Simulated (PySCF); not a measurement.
# TPSSh/cc-pVDZ run of CH6N2OSi (SMILES N[SiH2]NC=O)

What is the vertical ionisation energy of CH6N2OSi at TPSSh/cc-pVDZ? 

Program for the calculation: PySCF 2.14.0.

### Step 1. The structure to begin with

The species is CH6N2OSi (11 atoms), meant as a singlet with charge 0. As SMILES, `N[SiH2]NC=O`. The shape is that of a GFN2-xTB optimisation. This is one conformer, not always the lowest.

Bond lengths: N1–Si2 1.712 Å, Si2–N3 1.776 Å, N3–C4 1.340 Å, C4–O5 1.208 Å, N1–H6 1.008 Å, N1–H7 1.010 Å, Si2–H8 1.460 Å, Si2–H9 1.457 Å, N3–H10 1.006 Å, C4–H11 1.108 Å. Some angles: N1–Si2–N3 115.5°, Si2–N3–C4 119.1°, N3–C4–O5 123.5°, N1–Si2–H8 108.5°, N1–Si2–H9 107.6°, N3–Si2–H8 101.8°, N3–Si2–H9 106.8°, Si2–N1–H6 120.2°, Si2–N1–H7 116.5°, Si2–N3–H10 123.4°.

### Step 2. The energy at TPSSh/cc-pVDZ

input.xyz

```xyz
11
CH6N2OSi
N     -1.686750     0.311930     0.662140
Si    -0.059650    -0.036840     1.065550
N      0.968180    -0.557680    -0.286540
C      0.964340     0.156740    -1.420360
O      0.283530     1.140370    -1.585160
H     -2.341180    -0.438170     0.503130
H     -1.835880     1.046740    -0.014090
H     -0.037400    -1.214300     1.928670
H      0.533150     1.181220     1.600960
H      1.578300    -1.356310    -0.242180
H      1.633370    -0.233690    -2.212120
```

input.py

```python
# N[SiH2]NC=O
from pyscf import gto, dft

mol = gto.M(
    atom='input.xyz',
    max_memory=1860,
    basis='cc-pvdz',
    verbose=4,
    charge=0,
)

mf = dft.RKS(mol, xc='tpssh')
mf.grids.level = 1
mf.conv_tol = 1e-10
mf.kernel()
if not mf.converged:
    mf = mf.newton().run(mf.mo_coeff, mf.mo_occ)

e_final = mf.e_tot
print(f'total energy: {e_final:.8f} hartree')
```

The run is started by

```bash
$ OMP_NUM_THREADS=1 python input.py
```

Log:

```text
PySCF version 2.14.0

[INPUT] num. atoms = 11
[INPUT] num. electrons = 48
[INPUT] charge = 0
[INPUT] spin (= nelec alpha-beta = 2S) = 0
[INPUT] symmetry False subgroup None
[INPUT] Mole.unit = angstrom
[INPUT] Symbol           X                Y                Z      unit          X                Y                Z       unit  Magmom
[INPUT]  1 N     -1.686750000000   0.311930000000   0.662140000000 AA   -3.187495540610   0.589462270036   1.251263256120 Bohr   0.0
[INPUT]  2 Si    -0.059650000000  -0.036840000000   1.065550000000 AA   -0.112722163330  -0.069617510429   2.013597672030 Bohr   0.0
[INPUT]  3 N      0.968180000000  -0.557680000000  -0.286540000000 AA    1.829595039281  -1.053862465147  -0.541482123733 Bohr   0.0
[INPUT]  4 C      0.964340000000   0.156740000000  -1.420360000000 AA    1.822338490963   0.296195672764  -2.684091398287 Bohr   0.0
[INPUT]  5 O      0.283530000000   1.140370000000  -1.585160000000 AA    0.535794048098   2.154986980670  -2.995518263616 Bohr   0.0
[INPUT]  6 H     -2.341180000000  -0.438170000000   0.503130000000 AA   -4.424189008309  -0.828021296001   0.950777905052 Bohr   0.0
[INPUT]  7 H     -1.835880000000   1.046740000000  -0.014090000000 AA   -3.469310397567   1.978051923627  -0.026626241095 Bohr   0.0
[INPUT]  8 H     -0.037400000000  -1.214300000000   1.928670000000 AA   -0.070675757059  -2.294694433059   3.644658084665 Bohr   0.0
[INPUT]  9 H      0.533150000000   1.181220000000   1.600960000000 AA    1.007507483312   2.232182292859   3.025375936384 Bohr   0.0
[INPUT] 10 H      1.578300000000  -1.356310000000  -0.242180000000 AA    2.982554742401  -2.563054440009  -0.457653872847 Bohr   0.0
[INPUT] 11 H      1.633370000000  -0.233690000000  -2.212120000000 AA    3.086621960081  -0.441610098050  -4.180300954673 Bohr   0.0

nuclear repulsion = 235.198108170128
number of shells = 43
number of NR pGTOs = 187
number of NR cGTOs = 104
basis = cc-pvdz
ecp = {}

******** <class 'pyscf.dft.rks.RKS'> ********
method = RKS
initial guess = minao
damping factor = 0
level_shift factor = 0
DIIS = <class 'pyscf.scf.diis.CDIIS'>
diis_start_cycle = 1
diis_space = 8
diis_damp = 0
SCF conv_tol = 1e-10
SCF conv_tol_grad = None
SCF max_cycles = 50
direct_scf = True
direct_scf_tol = 1e-13
XC library pyscf.dft.libxc version 7.0.0
    S. Lehtola, C. Steigemann, M. J.T. Oliveira, and M. A.L. Marques.,  SoftwareX 7, 1–5 (2018)
XC functionals = tpssh
radial grids:
    Treutler-Ahlrichs [JCP 102, 346 (1995); DOI:10.1063/1.469408] (M4) radial grids

becke partition: Becke, JCP 88, 2547 (1988); DOI:10.1063/1.454033
pruning grids: <function nwchem_prune>
grids dens level: 1
symmetrized grids: False
atomic radii adjust function: <function treutler_atomic_radii_adjust>
small_rho_cutoff = 0
Set gradient conv threshold to 1e-05
Initial guess from minao.
tot grids = 41848
init E= -516.544595710801
  HOMO = -0.32164280484433  LUMO = -0.07358315356473  gap/eV = 6.75005
cycle= 1 E= -515.846944587267  delta_E= 0.698  |g|= 0.933  |ddm|= 2.94
  HOMO = -0.0544888994894963  LUMO = 0.0497593415487312  gap/eV = 2.83674
cycle= 2 E= -514.896601787726  delta_E= 0.95  |g|= 2.23  |ddm|= 3.16
  HOMO = -0.212902612864276  LUMO = 0.00630588383296304  gap/eV = 5.96497
cycle= 3 E= -515.991597406341  delta_E= -1.09  |g|= 0.38  |ddm|= 2.74
  HOMO = -0.229126947960387  LUMO = 0.00106525208241504  gap/eV = 6.26385
cycle= 4 E= -516.019941057041  delta_E= -0.0283  |g|= 0.147  |ddm|=  0.4
  HOMO = -0.226481999072758  LUMO = 0.0012293805198742  gap/eV = 6.19634
cycle= 5 E= -516.024404749142  delta_E= -0.00446  |g|= 0.0232  |ddm|= 0.111
  HOMO = -0.225638203377245  LUMO = 0.00353976031219361  gap/eV = 6.23625
cycle= 6 E= -516.024511565541  delta_E= -0.000107  |g|= 0.0101  |ddm|= 0.0216
  HOMO = -0.226409626149266  LUMO = 0.00322525880764735  gap/eV = 6.24868
cycle= 7 E= -516.02453526044  delta_E= -2.37e-05  |g|= 0.00246  |ddm|= 0.00912
  HOMO = -0.226494012471195  LUMO = 0.00303364621590374  gap/eV = 6.24577
cycle= 8 E= -516.024536538205  delta_E= -1.28e-06  |g|= 0.000669  |ddm|= 0.00254
  HOMO = -0.226469422785971  LUMO = 0.00309479499481968  gap/eV = 6.24676
cycle= 9 E= -516.024536637782  delta_E= -9.96e-08  |g|= 0.000132  |ddm|= 0.000633
  HOMO = -0.226482294657687  LUMO = 0.00307723203654353  gap/eV = 6.24663
cycle= 10 E= -516.024536642134  delta_E= -4.35e-09  |g|= 1.96e-05  |ddm|= 0.000147
  HOMO = -0.226481275873684  LUMO = 0.00307912646601727  gap/eV = 6.24666
cycle= 11 E= -516.024536642241  delta_E= -1.08e-10  |g|= 4.83e-06  |ddm|= 2.45e-05
  HOMO = -0.226481346879156  LUMO = 0.00307899777924625  gap/eV = 6.24666
cycle= 12 E= -516.024536642245  delta_E= -3.98e-12  |g|= 7.98e-07  |ddm|= 5.01e-06
  HOMO = -0.226481338836239  LUMO = 0.00307903059250636  gap/eV = 6.24666
Extra cycle  E= -516.024536642244  delta_E= 9.09e-13  |g|= 1.26e-06  |ddm|= 1.93e-06
converged SCF energy = -516.024536642244
total energy: -516.02453664 hartree
```

It took 8.1 s on 1 thread of Intel Xeon Platinum 8488C (Sapphire Rapids), shared host; peak memory 0.42 GiB.

### Step 3. The doublet cation

start.xyz

```xyz
11
CH6N2OSi
N     -1.686750     0.311930     0.662140
Si    -0.059650    -0.036840     1.065550
N      0.968180    -0.557680    -0.286540
C      0.964340     0.156740    -1.420360
O      0.283530     1.140370    -1.585160
H     -2.341180    -0.438170     0.503130
H     -1.835880     1.046740    -0.014090
H     -0.037400    -1.214300     1.928670
H      0.533150     1.181220     1.600960
H      1.578300    -1.356310    -0.242180
H      1.633370    -0.233690    -2.212120
```

job.py

```python
from pyscf import gto, dft

molecule = gto.M(
    atom='start.xyz',
    spin=1,
    max_memory=1860,
    charge=1,
    basis='cc-pvdz',
    verbose=3,
)

mf = dft.UKS(molecule)
mf.xc = 'tpssh'
mf.conv_tol = 1e-10
mf.grids.level = 1
mf.kernel()
if not mf.converged:
    mf = mf.newton().run(mf.mo_coeff, mf.mo_occ)

energy = mf.e_tot
print('Final energy', energy)
```

The run is started by

```bash
$ OMP_NUM_THREADS=1 python job.py
```

Log:

```text
WARN: HOMO -0.32164280484433 >= LUMO -0.321642804844329

converged SCF energy = -515.698788569461  <S^2> = 0.75845671  2S+1 = 2.0084389
Final energy -515.6987885694615
```

Run time: 17 s. Hardware: 1 thread of Intel Xeon Platinum 8488C (Sapphire Rapids), shared host; peak memory 0.43 GiB.

### Step 4. Results

At TPSSh/cc-pVDZ:

| quantity | value |
| --- | --- |
| singlet CH6N2OSi: total energy | -516.02454 Eh |
| singlet CH6N2OSi: dipole moment | 2.91 D |
| singlet CH6N2OSi: HOMO energy | -6.16 eV |
| singlet CH6N2OSi: LUMO energy | 0.08 eV |
| singlet CH6N2OSi: HOMO–LUMO gap | 6.25 eV |
| doublet cation: total energy | -515.69879 Eh |
| doublet cation: HOMO energy (highest over α and β) | -12.83 eV |
| doublet cation: LUMO energy (lowest over α and β) | -11.56 eV |
| doublet cation: ⟨S²⟩ | 0.758 |
| vertical ionisation energy (to the doublet cation) | 8.864 eV |

Removing an electron at fixed nuclei costs 8.86 eV (855 kJ/mol). −ε(HOMO) before ionisation, 6.16 eV, is 2.70 eV below this ionisation energy. Mulliken charges (singlet CH6N2OSi) run from -0.29 on O5 to +0.45 on Si2; they depend strongly on the basis.
